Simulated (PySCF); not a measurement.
# selenophene (C4H4Se): NMR shifts, electronic excitations and K edges in gas and solvents

Aim: compute the NMR shifts, electronic excitations and K edges of selenophene (C4H4Se) (`c1cc[se]c1`), and see what a dielectric continuum does where one was used.

Programs: PySCF 2.14.0, with density-fitted response routines of our own. Each step states its level of theory. These are calculated values for one molecule, in the gas phase or a continuum, unless marked as measured. Atoms are numbered from 0 throughout.

**The experiment to reproduce.**

NIST CCCBDB Release 22 (SRD 101), experimental dipoles reports, for the gas: dipole moment 0.398 D.

The runs below are set against these values where they give the same quantity.

## (1) The molecule as given

9 atoms, charge 0, multiplicity 1; geometry from: GFN2-xTB. The atoms were then displaced at random by about 0.01 Å, so the start is not that level's minimum.

Bonds of the start (Å): C0–C1 1.44, C1–C2 1.36, C2–Se3 1.90, Se3–C4 1.84, C4–C0 1.36, C0–H5 1.04, C1–H6 1.07, C2–H7 1.04, C4–H8 1.08.

## (2) Relaxing the molecule at PBE0-D3(BJ)/def2-SVP

What the job is given:

```
{"job": {"xc": "PBE0", "basis": "def2-SVP", "d3": "d3bj", "grid": 1, "shake": 0.01, "kind": "geom"}, "charge": 0, "multiplicity": 1}
C      0.652890    -0.766170    -0.149850
C     -0.780440    -0.586220    -0.176590
C     -1.223140     0.671890     0.099470
Se     0.235690     1.838100     0.439060
C      1.319430     0.382290     0.133320
H      1.109020    -1.677710    -0.360640
H     -1.436910    -1.395840    -0.395880
H     -2.206960     1.018320     0.143620
H      2.388220     0.498190     0.233770
```

Launch:

```console
$ OMP_NUM_THREADS=1 python probes_run.py task.json out
```

The driver reads the jobs from task.json and runs them one after another.

Standard output:

```text
step   0  E = -2555.49028053  max force = 0.045454
step   1  E = -2555.49548372  max force = 0.012553
step   2  E = -2555.49566916  max force = 0.003458
step   3  E = -2555.49561008  max force = 0.005160
step   4  E = -2555.49577247  max force = 0.001530
step   5  E = -2555.49576430  max force = 0.002103
step   6  E = -2555.49578059  max force = 0.000233
optimisation converged
```

Wall time 32 s (1 thread of Arm Neoverse V1, shared host); peak memory 0.44 GiB.

The steps of the relaxation: (the energy doesn't fall at every step)

```csv
step,energy from step 0 (eV),largest force component (eV/Å)
0,0.0000,2.3373
1,-0.1416,0.6455
2,-0.1466,0.1778
3,-0.1450,0.2653
4,-0.1494,0.0787
5,-0.1492,0.1081
6,-0.1497,0.0120
```

Close pairs (by a distance rule), those that changed most:

```csv
bond,before (Å),after (Å),change (Å)
C0–H5,1.041,1.092,+0.051
C2–H7,1.044,1.090,+0.046
C2–Se3,1.898,1.853,-0.045
C1–H6,1.065,1.092,+0.027
C0–C1,1.445,1.429,-0.016
Se3–C4,1.840,1.854,+0.013
C4–H8,1.080,1.089,+0.010
C0–C4,1.358,1.366,+0.008
```

The final coordinates are the input of the step that follows.

```csv
at the end point,value
point group (found at 0.08 Å tolerance),C2v
"rotational constants (GHz, main isotopes)","7.620, 3.395, 2.349"
dipole moment (D),0.27
```

## (3) NMR shieldings: PBE0/pcSseg-1 in benzene

What the job is given:

```
{"job": {"kind": "nmr", "xc": "PBE0", "basis": "pcSseg-1", "solvent": "benzene", "pop": true}, "charge": 0, "multiplicity": 1}
C      0.572675    -0.741463     0.001143
C     -0.845816    -0.572645    -0.036932
C     -1.279335     0.677607     0.302149
Se     0.135609     1.798734     0.722146
C      1.268562     0.373954     0.372129
H      1.065352    -1.684475    -0.245446
H     -1.531905    -1.375418    -0.315257
H     -2.308173     1.034027     0.342007
H      2.348473     0.479171     0.470431
```

Method: GIAO PBE0/pcSseg-1 NMR shielding, non-relativistic, IEF-PCM benzene.

Standard output:

```text
coarse grid: 37944 points
cycle   1  E = -2555.5782635321  dE = -2.101e-01  |g| = 7.459e-01  |ddm| = 3.103e+00
cycle   2  E = -2555.5470773085  dE =  3.119e-02  |g| = 6.540e-01  |ddm| = 7.926e-01
cycle   3  E = -2555.6068292814  dE = -5.975e-02  |g| = 1.956e-01  |ddm| = 6.946e-01
cycle   4  E = -2555.6169894291  dE = -1.016e-02  |g| = 4.419e-02  |ddm| = 2.450e-01
cycle   5  E = -2555.6174732977  dE = -4.839e-04  |g| = 1.316e-02  |ddm| = 4.449e-02
cycle   6  E = -2555.6175168245  dE = -4.353e-05  |g| = 1.915e-03  |ddm| = 1.195e-02
cycle   7  E = -2555.6175177516  dE = -9.271e-07  |g| = 4.163e-04  |ddm| = 1.984e-03
final grid: 79400 points
cycle   8  E = -2555.6175279842  dE = -1.777e-08  |g| = 4.100e-04  |ddm| = 1.117e-03
cycle   9  E = -2555.6175279800  dE =  4.175e-09  |g| = 4.493e-04  |ddm| = 7.562e-04
cycle  10  E = -2555.6175280112  dE = -3.112e-08  |g| = 5.923e-05  |ddm| = 3.702e-04
cycle  11  E = -2555.6175280120  dE = -8.431e-10  |g| = 1.027e-05  |ddm| = 5.097e-05
converged SCF energy = -2555.6175280120

GIAO shielding tensors (ppm)
atom      isotropic    diamagn.    paramagn.     s11        s22        s33       span
  0 C       50.695     251.856    -201.161    -33.897     38.363    147.619    181.517
  1 C       50.700     251.892    -201.193    -33.869     38.363    147.605    181.474
  2 C       43.323     255.230    -211.907    -52.950     40.035    142.885    195.835
  3 Se    1169.769    2996.885   -1827.116    852.056   1265.934   1391.317    539.261
  4 C       43.306     255.016    -211.710    -52.958     40.029    142.849    195.807
  5 H       23.950      29.857      -5.907     20.629     23.393     27.829      7.200
  6 H       23.952      29.779      -5.827     20.630     23.397     27.830      7.201
  7 H       23.537      29.758      -6.222     20.491     22.481     27.639      7.148
  8 H       23.538      29.800      -6.262     20.493     22.479     27.641      7.147
```

It took 12 s on 1 thread of Arm Neoverse V1, shared host; peak memory 0.75 GiB.

The references, computed at this level on geometries of the same kind, shield at (ppm): 1H TMS 31.25, 13C TMS 184.9, 77Se Me2Se 1793. Their shielding less the atom's gives the shift. The references are single molecules in the same continuum. Atoms listed in one row are averaged.

```csv
atoms,environment,σ (ppm),δ (ppm)
"C2, C4",aromatic CH next to the ring selenium,43.3,141.6
"C0, C1",aromatic CH,50.7,134.2
"H7, H8",hydrogen on an aromatic CH next to the ring selenium,23.54,7.72
"H5, H6",hydrogen on an aromatic CH,23.95,7.30
Se3,"selenium bonded to 2 C, in a 5-membered ring",1170,624
```

The run also stored atomic charges by several schemes (e):

```csv
atoms,Mulliken,IAO,Hirshfeld,ESP fit
"C0, C1",-0.09,-0.18,-0.08,-0.13
"C2, C4",-0.25,-0.35,-0.10,-0.35
Se3,0.17,0.39,0.13,0.13
```

Mayer bond orders: C0–C1 1.25, C1–C2 1.58, C2–Se3 1.20, Se3–C4 1.20, C4–C0 1.58.

Ring of atoms C0, C1, C2, Se3, C4: NICS(0) -13.0, NICS(1) -11.5, NICS(1)zz -26.7 ppm (means of both faces).

## (4) Excited states and response: CAM-B3LYP/def2-SVPD

Settings changed since step 3:

```diff
@@ -1,2 +1,2 @@
-{"job": {"kind": "nmr", "xc": "PBE0", "basis": "pcSseg-1", "solvent": "benzene", "pop": true}, "charge": 0, "multiplicity": 1}
+{"job": {"kind": "uv", "xc": "CAM-B3LYP", "basis": "def2-SVPD", "dynamic": true, "nstates": 6, "ntriplets": 0}, "charge": 0, "multiplicity": 1}
 C      0.572675    -0.741463     0.001143
```

Level: TDDFT CAM-B3LYP/def2-SVPD, vertical, gas phase, core orbitals frozen in the response.

Standard output:

```text
coarse grid: 37944 points
cycle   1  E = -2555.9718781144  dE = -1.517e-02  |g| = 2.764e-01  |ddm| = 5.362e+00
cycle   2  E = -2555.9788981876  dE = -7.020e-03  |g| = 2.414e-01  |ddm| = 1.073e+00
cycle   3  E = -2555.9904446504  dE = -1.155e-02  |g| = 5.402e-02  |ddm| = 5.283e-01
cycle   4  E = -2555.9912964006  dE = -8.518e-04  |g| = 1.648e-02  |ddm| = 1.278e-01
cycle   5  E = -2555.9913739420  dE = -7.754e-05  |g| = 4.527e-03  |ddm| = 5.336e-02
cycle   6  E = -2555.9913794651  dE = -5.523e-06  |g| = 1.205e-03  |ddm| = 7.806e-03
final grid: 79400 points
cycle   7  E = -2555.9913644111  dE = -2.174e-07  |g| = 1.319e-03  |ddm| = 5.141e-03
cycle   8  E = -2555.9913642913  dE =  1.198e-07  |g| = 1.579e-03  |ddm| = 4.075e-03
cycle   9  E = -2555.9913648978  dE = -6.065e-07  |g| = 6.610e-05  |ddm| = 2.109e-03
cycle  10  E = -2555.9913649028  dE = -5.022e-09  |g| = 4.574e-05  |ddm| = 3.230e-04
cycle  11  E = -2555.9913649042  dE = -1.385e-09  |g| = 2.729e-05  |ddm| = 2.508e-04
cycle  12  E = -2555.9913649044  dE = -2.196e-10  |g| = 2.023e-06  |ddm| = 4.783e-05
converged SCF energy = -2555.9913649044

Static polarisability (au): isotropic 68.780, principal 47.162 73.751 85.426

Singlet excitations
state   eV       nm        f      main configurations
  1   5.4692    226.7   0.00024   H->L+1 0.82, H->L+5 0.12
  2   5.4923    225.7   0.12386   H->L 0.91
  3   5.6206    220.6   0.06531   H-1->L 0.94
  4   5.8057    213.6   0.00389   H-1->L+1 0.85, H-1->L+5 0.10
  5   6.6287    187.0   0.02758   H->L+2 0.90
  6   6.7681    183.2   0.00000   H-1->L+3 0.53, H-1->L+2 0.44
```

Run time: 26 s. Hardware: 1 thread of Arm Neoverse V1, shared host; peak memory 0.69 GiB.

Frontier orbitals and where they lie:

```csv
orbital,eV,atoms
HOMO−3,-11.74,"Se3 27 %, C2 20 %, C4 20 %"
HOMO−2,-10.75,"Se3 58 %, C4 10 %, C2 10 %"
HOMO−1,-8.16,"C4 28 %, C2 28 %, C0 16 %"
HOMO,-8.14,"Se3 51 %, C1 15 %, C0 14 %"
LUMO,0.41,"Se3 23 %, C4 21 %, C2 21 %"
LUMO+1,0.81,"Se3 79 %, C4 6 %, C2 6 %"
LUMO+2,1.27,"Se3 79 %, C4 4 %, C2 4 %"
```

With each of the 6 states as a Gaussian band of 0.4 eV half-width at 1/e, the curve within the window shown has maxima at 223 nm (ε 7,600), 187 nm (ε 1,100) L/(mol cm). Beyond the last state computed it falls off for lack of states. The curve at chosen wavelengths:

nm, ε (L/mol/cm) and a bar:
```
      175        334 
      178        588 #
      181        858 ##
      184       1059 ###
      188       1116 ###
      191       1016 ###
      194        884 ##
      197        839 ##
      200        997 ###
      203       1447 #####
      207       2555 #########
      210       3702 ##############
      213       4968 ###################
      216       6155 ########################
      219       7063 ############################
      222       7540 ##############################
      226       7417 #############################
      229       6820 ###########################
      232       5928 #######################
      235       4890 ###################
      238       3843 ###############
      241       2889 ###########
      245       1852 ######
      248       1270 ####
      251        841 ##
      254        540 #
```

Further results of this job:

```csv
property,computed,measured
dipole moment (D),0.37,0.40
polarisability (Å³),10.19,–
HOMO–LUMO gap (eV),8.55,–
−ε(HOMO) (eV),8.14,–
C6 with itself (au),1706,–
```

Measured: gas; NIST CCCBDB Release 22 (SRD 101), experimental dipoles.

## (5) TDDFT and polarisability: CAM-B3LYP/def2-SVPD in benzene

Settings changed since step 4:

```diff
@@ -1,2 +1,2 @@
-{"job": {"kind": "uv", "xc": "CAM-B3LYP", "basis": "def2-SVPD", "dynamic": true, "nstates": 6, "ntriplets": 0}, "charge": 0, "multiplicity": 1}
+{"job": {"kind": "uv", "xc": "CAM-B3LYP", "basis": "def2-SVPD", "solvent": "benzene", "nstates": 6, "ntriplets": 0}, "charge": 0, "multiplicity": 1}
 C      0.572675    -0.741463     0.001143
```

Method: TDDFT CAM-B3LYP/def2-SVPD, vertical, IEF-PCM benzene (non-equilibrium linear response), core orbitals frozen in the response.

Standard output:

```text
coarse grid: 37944 points
cycle   1  E = -2555.9743692393  dE = -1.746e-02  |g| = 2.728e-01  |ddm| = 5.366e+00
cycle   2  E = -2555.9821853713  dE = -7.816e-03  |g| = 2.306e-01  |ddm| = 9.723e-01
cycle   3  E = -2555.9925927488  dE = -1.041e-02  |g| = 4.645e-02  |ddm| = 4.715e-01
cycle   4  E = -2555.9932121023  dE = -6.194e-04  |g| = 1.411e-02  |ddm| = 1.077e-01
cycle   5  E = -2555.9932651262  dE = -5.302e-05  |g| = 4.324e-03  |ddm| = 4.180e-02
cycle   6  E = -2555.9932701351  dE = -5.009e-06  |g| = 9.540e-04  |ddm| = 7.491e-03
final grid: 79400 points
cycle   7  E = -2555.9932551444  dE = -2.768e-07  |g| = 9.809e-04  |ddm| = 4.352e-03
cycle   8  E = -2555.9932551212  dE =  2.325e-08  |g| = 1.140e-03  |ddm| = 2.939e-03
cycle   9  E = -2555.9932554340  dE = -3.128e-07  |g| = 6.278e-05  |ddm| = 1.510e-03
cycle  10  E = -2555.9932554396  dE = -5.561e-09  |g| = 4.946e-05  |ddm| = 3.433e-04
cycle  11  E = -2555.9932554409  dE = -1.346e-09  |g| = 1.966e-05  |ddm| = 2.098e-04
cycle  12  E = -2555.9932554410  dE = -1.132e-10  |g| = 1.926e-06  |ddm| = 3.746e-05
converged SCF energy = -2555.9932554410

Static polarisability (au): isotropic 80.597, principal 54.167 86.136 101.487

Singlet excitations
state   eV       nm        f      main configurations
  1   5.4185    228.8   0.19044   H-1->L 0.93
  2   5.5058    225.2   0.00003   H-1->L+1 0.82, H-1->L+5 0.13
  3   5.5454    223.6   0.09699   H->L 0.94
  4   5.8427    212.2   0.00523   H->L+1 0.84, H->L+5 0.10
  5   6.6227    187.2   0.04153   H-1->L+2 0.84, H-1->L+3 0.11
  6   6.7422    183.9   0.00000   H->L+3 0.67, H->L+2 0.30
```

Run time: 16 s. Hardware: 1 thread of Arm Neoverse V1, shared host; peak memory 0.72 GiB.

This run: HOMO -8.14 eV, LUMO 0.43 eV; lowest singlet 5.42 eV.

## (6) K-edge absorption: BHandHLYP/def2-SVPD+aug-pcX-1+pcseg-1

Settings changed since step 5:

```diff
@@ -1,2 +1,2 @@
-{"job": {"kind": "uv", "xc": "CAM-B3LYP", "basis": "def2-SVPD", "solvent": "benzene", "nstates": 6, "ntriplets": 0}, "charge": 0, "multiplicity": 1}
+{"job": {"kind": "xas", "xc": "BHandHLYP", "basis": {"default": "aug-pcX-1", "H": "pcseg-1", "Se": "def2-SVPD"}}, "charge": 0, "multiplicity": 1}
 C      0.572675    -0.741463     0.001143
```

Method: core-valence-separated TDA BHandHLYP/aug-pcX-1 H:pcseg-1 Se:def2-SVPD, K edges, non-relativistic, gas phase.

Standard output:

```text
coarse grid: 37944 points
cycle   1  E = -2555.9088354787  dE =  3.998e-02  |g| = 2.659e-01  |ddm| = 4.287e+00
cycle   2  E = -2555.9203503464  dE = -1.151e-02  |g| = 2.023e-01  |ddm| = 6.581e-01
cycle   3  E = -2555.9290282487  dE = -8.678e-03  |g| = 6.958e-02  |ddm| = 3.405e-01
cycle   4  E = -2555.9304126201  dE = -1.384e-03  |g| = 1.513e-02  |ddm| = 1.169e-01
cycle   5  E = -2555.9304795831  dE = -6.696e-05  |g| = 4.249e-03  |ddm| = 3.326e-02
cycle   6  E = -2555.9304847021  dE = -5.119e-06  |g| = 1.234e-03  |ddm| = 7.994e-03
final grid: 79400 points
cycle   7  E = -2555.9304795858  dE = -2.585e-07  |g| = 1.327e-03  |ddm| = 3.750e-03
cycle   8  E = -2555.9304795031  dE =  8.269e-08  |g| = 1.529e-03  |ddm| = 3.906e-03
cycle   9  E = -2555.9304800771  dE = -5.739e-07  |g| = 6.163e-05  |ddm| = 1.829e-03
cycle  10  E = -2555.9304800818  dE = -4.783e-09  |g| = 3.163e-05  |ddm| = 2.923e-04
cycle  11  E = -2555.9304800826  dE = -8.067e-10  |g| = 1.410e-05  |ddm| = 1.734e-04
converged SCF energy = -2555.9304800826

C K edge
   eV          f      from atoms
  283.259   0.00000   C1 C0
  283.281   0.02625   C0 C1
  283.295   0.00000   C4 C2
  283.299   0.19899   C2 C4
  285.239   0.02365   C4 C2
  285.245   0.05633   C2 C4
  285.964   0.01100   C1 C0
  285.980   0.02174   C0 C1
  285.993   0.00061   C1 C0
  285.994   0.02395   C0 C1
  286.402   0.00466   C1 C0
  286.410   0.00619   C0 C1
  286.550   0.04142   C2 C4
  286.552   0.00018   C4 C2
  287.349   0.00003   C1 C0
  287.352   0.00082   C0 C1
  287.380   0.00023   C1 C0
  287.390   0.00487   C0 C1
  287.457   0.00303   C2 C4
  287.459   0.00213   C4 C2
```

Wall time 11 s (1 thread of Arm Neoverse V1, shared host); peak memory 0.73 GiB.

## (7) Side by side: electronic excitations

Excitations and ground-state properties, with basis size and wall time:

```csv
run,lowest singlet (eV),brightest (eV),f,gap (eV),α (Å³),μ (D),functions,time
CAM-B3LYP/def2-SVPD,5.47,5.49,0.124,8.55,10.19,0.37,153,26 s
CAM-B3LYP/def2-SVPD in benzene,5.42,5.42,0.190,8.56,11.94,0.43,153,16 s
```

## (8) Results

```
                                                                        quantity                                                  value
                                                                     point group                                                    C2v
                                            rotational constants (main isotopes)                                   7.62, 3.40, 2.35 GHz
13C shifts against TMS (PBE0/pcSseg-1, benzene, means over atoms taken as alike)                                       141.6, 134.2 ppm
 1H shifts against TMS (PBE0/pcSseg-1, benzene, means over atoms taken as alike)                                         7.72, 7.30 ppm
                              77Se shifts against Me2Se (PBE0/pcSseg-1, benzene)                                                624 ppm
                                            lowest singlet (CAM-B3LYP/def2-SVPD)                            5.47 eV (227 nm), f = 0.000
                                        brightest single state of those computed                            state 2, 5.49 eV, f = 0.124
                                                                        C K edge  first line 283.26 eV, strongest 283.30 eV (f = 0.199)
                                                     range of the lowest singlet                                        5.42 to 5.47 eV
```

**Reading.** Relaxing lowered the energy by 0.150 eV in 6 steps; the close pair that moved most is C0–H5, from 1.041 to 1.092 Å. No frequency check was run at this level, so the end point may be a saddle. At PBE0/pcSseg-1: Shielding is most anisotropic at Se3 (span 539 ppm, paramagnetic term -1827 ppm). NICS(1)zz of -27 ppm above the planar ring from C0 marks a diatropic (aromatic) ring current. The lowest singlet, at 5.47 eV, is HOMO→LUMO+1 0.82, HOMO→LUMO+5 0.12 and is dark; of the 6 states computed, the strongest absorption comes from state 2 at 5.49 eV. The dipole moment, 0.37 D, compares with 0.40 D measured (one conformer here). At the C edge the strongest single line lifts a 1s electron of C2 and C4 into LUMO (weight 0.75), 0.0 eV above the first line. Absolute edge energies from this method are off by several eV; spacings are better. The lowest singlet runs from 5.42 eV (CAM-B3LYP/def2-SVPD in benzene) to 5.47 eV (CAM-B3LYP/def2-SVPD), while the orbital gap spans 8.55 to 8.56 eV. The lowest state need not be the same one in every run. Spin-orbit coupling is left out, which matters for shieldings and couplings at and beside the heavy atoms.
